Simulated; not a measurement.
# Ti: straining the crystal, uniaxial strain along c, part 3 of 3

A series on Ti: uniaxial strain along c, -3 to +3 %; the lengths of a and b and the atoms relax, the angles are held. Wanted: energy, stress and any gap along the series.

DFT PBEsol, scalar-relativistic, plane waves, PAW. The steps go on from the part before.

**10. At +3.0 %**

input.yaml reads:

```yaml
crystal:
  lattice:
    - [3.1861553848, 0.0, 0.0]
    - [0.0, 3.1861553848, 0.0]
    - [0.0, 0.0, 3.3065390895]
  atoms:
    - { symbol: Ti, position: [0.0, 0.0, 0.0] }
    - { symbol: Ti, position: [0.5, 0.5, 0.5] }
basis:
  ecutwfc: 420
kpoints:
  mp_grid: { grid: [16, 16, 16] }
hamiltonian:
  xc: pbesol
scf:
  occupations: { method: gaussian, width: 0.1 }
output:
  forces: true
  stress: true
  eigenvalues: true
relax:
  adjacent_minimum: "off"
  f_tol: 0.008
  max_steps: 40
  cell: { stress_tol: 0.015, fix: [c, angles] }
```

On the command line:

```bash
> dft run input.yaml --threads 1 --pin off --max-ram 2560MiB --backend cpu --events-out ev --progress --plain --runs-dir out
```

Log:

```text
Warning: RAYON_NUM_THREADS=1 ignored (pool sized by the plan → 1); use --threads N
Engine: dft, aarch64-unknown-linux-gnu
Pseudopotentials: kind: paw
Pseudopotential: Ti, paw, valence charge 12, recommended cutoff 420 eV (normal), Ti.paw
Functional definition: PBEsol
  exchange = pbesol_x
  correlation = pbesol_c
Crystal: 2 atoms, lattice volume = 33.567 Å³
Basis set: ecut = 420 eV, 659 PW (Γ), exchange–correlation on 48×48×48 points (8 copies of the dense FFT grid, shifted against one another)
Bands: 16, of which v1, the nominal top of the filled ones, is band 12 counted from 1 (11 counted from 0)
Symmetry: 32 space group operations
Space group: I4/mmm (ITA 139), of the structure as read, at distance tolerance 3.2e-5 Å
k-points: 405 of 4096
Non-local potential: Ti, projectors of the file, l = 0: 3, l = 1: 2, l = 2: 3, l = 3: 1
PAW form: soft (Blöchl's): semilocal exchange-correlation on the pseudo side does not see the compensation charge
PAW frozen core: Ti, regenerated for the run's functional, and the local potential with it (the file was generated under x = pbe(κ = 0.804, μ = 0.2195149727645171), c = pbe(β = 0.06672455060314922))
PAW one-centre angular grid: Ti, 590 points (default); XC on 64 Gauss nodes
Initial density: superposition of atomic densities (neutral atoms: chi_scale 0, normalization atom), corrected by the library's trained network
Initial wavefunctions: pseudopotential atomic-orbital guess
Functional: x = pbesol(κ = 0.804, μ = 0.12345679012345678), c = pbesol(β = 0.046)
SCF iter   1: F=—  HF=-4947.597413 eV  |F-HF|=—  |Δ(HF+E_count)|=         —  Δρ=5.29e-3  dr2=5.58e-3  ethr=1.77e-3  ⟨swp⟩=3.5  Hψ=26634  notcnv=0
preconditioner: auto → none  [metal: Δε(μ)=0.004 eV  Ē_g=2.987 eV  σ=0.100 eV  W_gap=0.02  n_scr=6 (ndim 8)  ℏωp=18.1 eV  f_vac=0.000  D(μ)=4.32/eV (n_scr^D=80)  sad-step TF]
SCF iter   2: F=—  HF=-4947.595438 eV  |F-HF|=—  |Δ(HF+E_count)|=   1.98e-3  Δρ=2.34e-3  dr2=1.00e-3  ethr=2.33e-5  ⟨swp⟩=2.0  Hψ=12212  notcnv=0
SCF iter   3: F=—  HF=-4947.595238 eV  |F-HF|=—  |Δ(HF+E_count)|=   2.00e-4  Δρ=2.99e-4  dr2=1.41e-5  ethr=4.17e-6  ⟨swp⟩=3.0  Hψ=11537  notcnv=0
SCF iter   4: F=—  HF=-4947.595198 eV  |F-HF|=—  |Δ(HF+E_count)|=   3.94e-5  Δρ=1.30e-5  dr2=3.88e-8  ethr=5.88e-8  ⟨swp⟩=1.0  Hψ=6421  notcnv=0
iter 5 did not close the SCF: its close was put off for the readings that it lacked (scf_convergence_deferred on its scf_iter line)
SCF iter   5: F=-4947.595198 eV  HF=-4947.595198 eV  |F-HF|=6.55e-11  |Δ(HF+E_count)|=   4.58e-9  Δρ=1.72e-6  dr2=5.33e-10  ethr=1.62e-10  ⟨swp⟩=2.5  Hψ=11205  notcnv=0
SCF iter   6: F=-4947.595198 eV  HF=-4947.595198 eV  |F-HF|=9.09e-13  |Δ(HF+E_count)|=  1.60e-10  Δρ=1.85e-7  dr2=5.61e-12  ethr=2.22e-12  ⟨swp⟩=1.4  Hψ=20136  notcnv=0
SCF 1 converged in 6 iterations: F = -4947.595198 eV  dr2 = 5.61e-12
relax step   1: F+E_penalty+E_count = -4947.59519836 eV  Δ(F+E_penalty+E_count) = +0.000e0 eV  max|allowed force component| = 5.522e-30 eV/Å  Δτ_max = 0.0000 Å  P = -1.645 GPa  Ω = 33.567 Å³  fix = [c, alpha, beta, gamma]  reactions: c -1.274 GPa  (6 SCF iters, dr2 threshold 1.00e-7 eV, accepted)
[... 14 lines left out ...]
relax step   2: F+E_penalty+E_count = -4947.59755397 eV  Δ(F+E_penalty+E_count) = -2.356e-3 eV  max|allowed force component| = 2.860e-30 eV/Å  Δτ_max = 0.0000 Å  P = +1.211 GPa  Ω = 32.733 Å³  energy of the carried Pulay correction = +5.459e-5 eV  fix = [c, alpha, beta, gamma]  reactions: c +1.636 GPa  (6 SCF iters, dr2 threshold 2.00e-7 eV, accepted)
[... 12 lines left out ...]
relax step   3: F+E_penalty+E_count = -4947.59841254 eV  Δ(F+E_penalty+E_count) = -8.586e-4 eV  max|allowed force component| = 7.494e-30 eV/Å  Δτ_max = 0.0000 Å  P = +0.179 GPa  Ω = 33.024 Å³  energy of the carried Pulay correction = +3.540e-5 eV  fix = [c, alpha, beta, gamma]  reactions: c +0.585 GPa  (6 SCF iters, dr2 threshold 2.00e-7 eV, accepted)
[... 14 lines left out ...]
relax step   4: F+E_penalty+E_count = -4947.59841349 eV  Δ(F+E_penalty+E_count) = -9.512e-7 eV  max|allowed force component| = 2.367e-30 eV/Å  Δτ_max = 0.0000 Å  P = +0.203 GPa  Ω = 33.017 Å³  energy of the carried Pulay correction = +3.585e-5 eV  fix = [c, alpha, beta, gamma]  reactions: c +0.609 GPa  (6 SCF iters, dr2 threshold 1.40e-9 eV, accepted)
[... 15 lines left out ...]
relax step   5: F+E_penalty+E_count = -4947.59838004 eV  Δ(F+E_penalty+E_count) = +3.346e-5 eV  max|allowed force component| = 2.958e-30 eV/Å  Δτ_max = 0.0000 Å  P = +0.204 GPa  Ω = 33.017 Å³  fix = [c, alpha, beta, gamma]  reactions: c +0.609 GPa  stress off target by 7.12e-4 GPa on what of the cell is left free  SCF on the basis re-selected at this cell (its energy is not comparable with the rows above)  (8 SCF iters)
basis re-selected at this cell: Δ(F+E_penalty+E_count) = +3.346e-5 eV, ΔP = +0.001 GPa vs the last step (what re-selecting the basis moved, of the pressure what is left beyond the Pulay correction that the steps carried, after the strain that the cell walked since its last selection, with what the two solves' SCF thresholds leave and, on support functions, any second-order correction that the steps lacked; it is no measure of the basis error at this ecutwfc). This SCF's stress stands 7.12e-4 GPa from its target on what of the cell is left free (relax.cell.stress_tol is 1.50e-2 GPa) and its largest allowed force component is 2.96e-30 eV/Å (relax.f_tol is 8.00e-3 eV/Å): within both
SCF converged after 8 iterations
Free energy (F): -4947.598380 eV
Harris-Foulkes:  -4947.598380 eV  (|F-HF|=0.00e0)
Internal energy: -4947.577114 eV  (E = F + TS)
E sigma→0 (E₀):  -4947.587747 eV
Entropy (-TS):   -0.021266 eV (-10.633 meV/atom)
Fermi energy:    13.807671 eV
--- Per-component energies (eV) ---
  E_band       = -293.194758
  E_kinetic    = 547.417382
  E_local      = -1571.870764  (includes V_loc(G=0)·N_el)
  E_nonlocal   = 19.615947
  E_hartree    = 648.818964
  E_xc         = -194.002022
  E_vxc        = -243.821276  (∫ρ·V_xc dr)
  E_paw        = -2045.681563  (= ΣΔE_a)
  E_vpaw       = -342.174205  (= ΣTr[D̂ρ^β])
  E_aug_tail   = 0.000231  (compensation charges beyond the density's cutoff)
  E_ewald      = -2352.154056
  E_core_change = 0.278769  (= ΣΔE_core)
  E_smearing   = -0.021266  (= −TS)
  E_closure    = -0.000000  (closes the sum)
  Σ components = -4947.598380   (vs F -4947.598380, Δ=0.00e0)
--- Forces (eV/Å), atoms counted from 1 ---
  atom   1  Ti     0.00000000    -0.00000000     0.00000000
  atom   2  Ti    -0.00000000     0.00000000    -0.00000000
  max |Σ_I F_I| component: 1.58e-30 eV/Å
--- Stress (GPa, compression-positive) ---
        0.000712      -0.000000       0.000000
        0.000000       0.000712       0.000000
        0.000000       0.000000       0.609162
  P = ⅓ Tr σ = 0.2035 GPa (2.035 kbar)
--- Band table (eV; the first three rows and the last of 405) ---
  k-point 0: bands = ["-42.3536", "-42.0742", "-18.8515", "-18.7802", "-18.7802", "-18.2565", "-18.2565", "-18.2547", "7.7709", "11.4506", "11.5841", "14.7343", "14.7343", "15.0678", "16.5155", "16.9054"]
  k-point 1: bands = ["-42.3506", "-42.0766", "-18.8502", "-18.7750", "-18.7750", "-18.2651", "-18.2614", "-18.2614", "7.8372", "11.4834", "11.6208", "14.7344", "14.7344", "15.0919", "16.4523", "16.9184"]
  k-point 2: bands = ["-42.3418", "-42.0837", "-18.8456", "-18.7596", "-18.7596", "-18.2952", "-18.2757", "-18.2757", "8.0335", "11.5738", "11.7303", "14.7370", "14.7370", "15.1636", "16.2677", "16.9548"]
  k-point 404: bands = ["-42.1739", "-42.1739", "-18.6685", "-18.6685", "-18.6685", "-18.6685", "-18.6356", "-18.6356", "13.0485", "13.0485", "13.2320", "13.2320", "13.2320", "13.2320", "17.0592", "17.0592"]
--- Relaxed structure (4 steps of the walk, 4 accepted, 1 SCFs on fresh bases) ---
  F+E_penalty+E_count = -4947.59838004 eV   max|allowed force component| = 2.958e-30 eV/Å   (the final SCF, on the basis selected at the relaxed cell)
  cell:  # Å, volume = 33.0170 Å³
    - [3.159962661853748, -3.5228335812217664e-99, 0.0]
    - [-3.5228335812217664e-99, 3.159962661853748, 0.0]
    - [0.0, 0.0, 3.3065390895]
  atoms:
    - { symbol: Ti, position: [0.0, 0.0, 0.0] }
    - { symbol: Ti, position: [0.5, 0.5, 0.4999999999999999] }
```

Wall time 55 s (1 thread of Arm Neoverse V2, shared host); peak memory 0.48 GiB.

Relaxation path:

| step | E - E(step 1) (eV/cell) | largest force component (eV/Å) | pressure (GPa) | volume (Å³) |
| --- | --- | --- | --- | --- |
| 1 | 0.0000 | 0.0000 | -1.65 | 33.57 |
| 2 | -0.0024 | 0.0000 | 1.21 | 32.73 |
| 3 | -0.0032 | 0.0000 | 0.18 | 33.02 |
| 4 | -0.0032 | 0.0000 | 0.20 | 33.02 |
| 5 | -0.0032 | 0.0000 | 0.20 | 33.02 |

Step 1 is the start. Step 5 repeats the geometry before it on a plane-wave basis chosen anew for that cell, so its energy need not be comparable with the rows above.

|  | before | after | change |
| --- | --- | --- | --- |
| a (Å) | 3.186 | 3.160 | -0.8 % |
| b (Å) | 3.186 | 3.160 | -0.8 % |
| c (Å) | 3.307 | 3.307 | 0.0 % |
| volume (Å³/atom) | 16.78 | 16.51 | -1.6 % |
| shortest distance (Å) | 2.794 | 2.780 | -0.5 % |
| space group (0.01 Å) | I4/mmm | I4/mmm | same |

The run keeps the 32 symmetry operations of the start, so it could not have lowered the symmetry.

**11. Variant: mp_grid.grid [8, 8, 8], chi_scale 0.1**

input.yaml reads:

```yaml
crystal:
  lattice:
    - [3.1599626619, 0.0, 0.0]
    - [0.0, 3.1599626619, 0.0]
    - [0.0, 0.0, 3.3065390895]
  atoms:
    - { symbol: Ti, position: [0.0, 0.0, 0.0] }
    - { symbol: Ti, position: [0.5, 0.5, 0.5] }
basis:
  ecutwfc: 420
kpoints:
  mp_grid: { grid: [8, 8, 8] }
hamiltonian:
  xc: pbesol
scf:
  occupations: { method: gaussian, width: 0.1 }
  initial_density: { chi_scale: 0.1 }
output:
  forces: true
  eigenvalues: true
  stress: true
```

On the command line:

```bash
> dft run input.yaml --threads 1 --pin off --max-ram 2560MiB --backend cpu --events-out ev --progress --plain --runs-dir out
```

Log (excerpt; [...] marks lines left out):

```text
Warning: RAYON_NUM_THREADS=1 ignored (pool sized by the plan → 1); use --threads N
[...]
[... 3 set-up lines as earlier in the session ...]
[...]
Crystal: 2 atoms, lattice volume = 33.017 Å³
Basis set: ecut = 420 eV, 659 PW (Γ), exchange–correlation on 48×48×48 points (8 copies of the dense FFT grid, shifted against one another)
[...]
  atom   2  Ti     0.00000000     0.00000000    -0.00000000
[...]
--- Stress (GPa, compression-positive) ---
       -0.336097       0.000000       0.000000
        0.000000      -0.336097       0.000000
        0.000000       0.000000       0.843744
  P = ⅓ Tr σ = 0.0572 GPa (0.572 kbar)
--- Band table (eV; the first three rows and the last of 75) ---
  k-point 0: bands = ["-42.3499", "-42.0705", "-18.8495", "-18.7761", "-18.7761", "-18.2526", "-18.2523", "-18.2523", "7.7710", "11.4516", "11.5856", "14.7363", "14.7363", "15.0711", "16.5188", "16.9074"]
[...]
```

Run time: 2.4 s. Hardware: 1 thread of Arm Neoverse V2, shared host; peak memory 0.29 GiB.

| run | ending | energy change | pressure (GPa) | gap (eV) | force (eV/Å) | cycles | time |
| --- | --- | --- | --- | --- | --- | --- | --- |
| step 10 | converged | 0 | 0.2 | 0.00 | 0.00 | - | 55 s |
| variant | converged | -1.5 meV/atom | 0.1 | 0.00 | 0.00 | 6 | 2.4 s |

Changing the k-point mesh and start moves the energy by -1.5 meV/atom. The energy is not variational in the mesh, so the sign tells nothing. Of the settings changed, the mesh is the one that moves energies this far.

**12. All strains together**

| strain (%) | ΔE (meV/atom) | a (Å) | b (Å) | c (Å) | σxx | σyy | σzz |
| --- | --- | --- | --- | --- | --- | --- | --- |
| -3.0 | -1.4 | 3.266 | 3.266 | 3.114 | 0.00 | 0.00 | -1.33 |
| -2.0 | -0.5 | 3.246 | 3.246 | 3.146 | -0.01 | -0.01 | -0.71 |
| -1.0 | -0.1 | 3.227 | 3.227 | 3.178 | 0.00 | 0.00 | -0.27 |
| +0.0 | 0.0 | 3.210 | 3.210 | 3.210 | -0.07 | -0.07 | -0.07 |
| +1.0 | -0.2 | 3.192 | 3.192 | 3.242 | 0.00 | 0.00 | 0.26 |
| +2.0 | -0.5 | 3.176 | 3.176 | 3.274 | -0.01 | -0.01 | 0.43 |
| +3.0 | -0.9 | 3.160 | 3.160 | 3.307 | 0.00 | 0.00 | 0.61 |

ΔE is over the unstrained cell. Stress in GPa, positive in compression, on the Cartesian axes of the input. 

**13. Results**

What follows sums up all 3 parts.

| quantity | value |
| --- | --- |
| largest energy gain | 1.4 meV/atom at -3.0 % |
| (1/V) d²E/dε² at zero strain, cubic fit | -25 GPa |
| step 3, run with xc rpbe, ecutwfc left out (against step 2) | converged; the pressure goes from -0.1 to 8.2 GPa |
| step 6, run with occupations.method tetrahedron, width left out (against step 5) | -0.3 meV/atom |
| step 8, run with xc rpbe, n_extra_bands 2, ecutwfc left out (against step 7) | converged; the pressure goes from 0.1 to 8.4 GPa |
| step 11, run with mp_grid.grid [8, 8, 8], chi_scale 0.1 (against step 10) | -1.5 meV/atom |

What this shows: The energy falls by 1.4 meV/atom at -3.0 %: the reference was relaxed within its own symmetry and is no minimum along this strain. The curvature of the energy, -25 GPa, is Young's modulus along c, angles held. It is negative, so the symmetric structure is unstable to this strain.
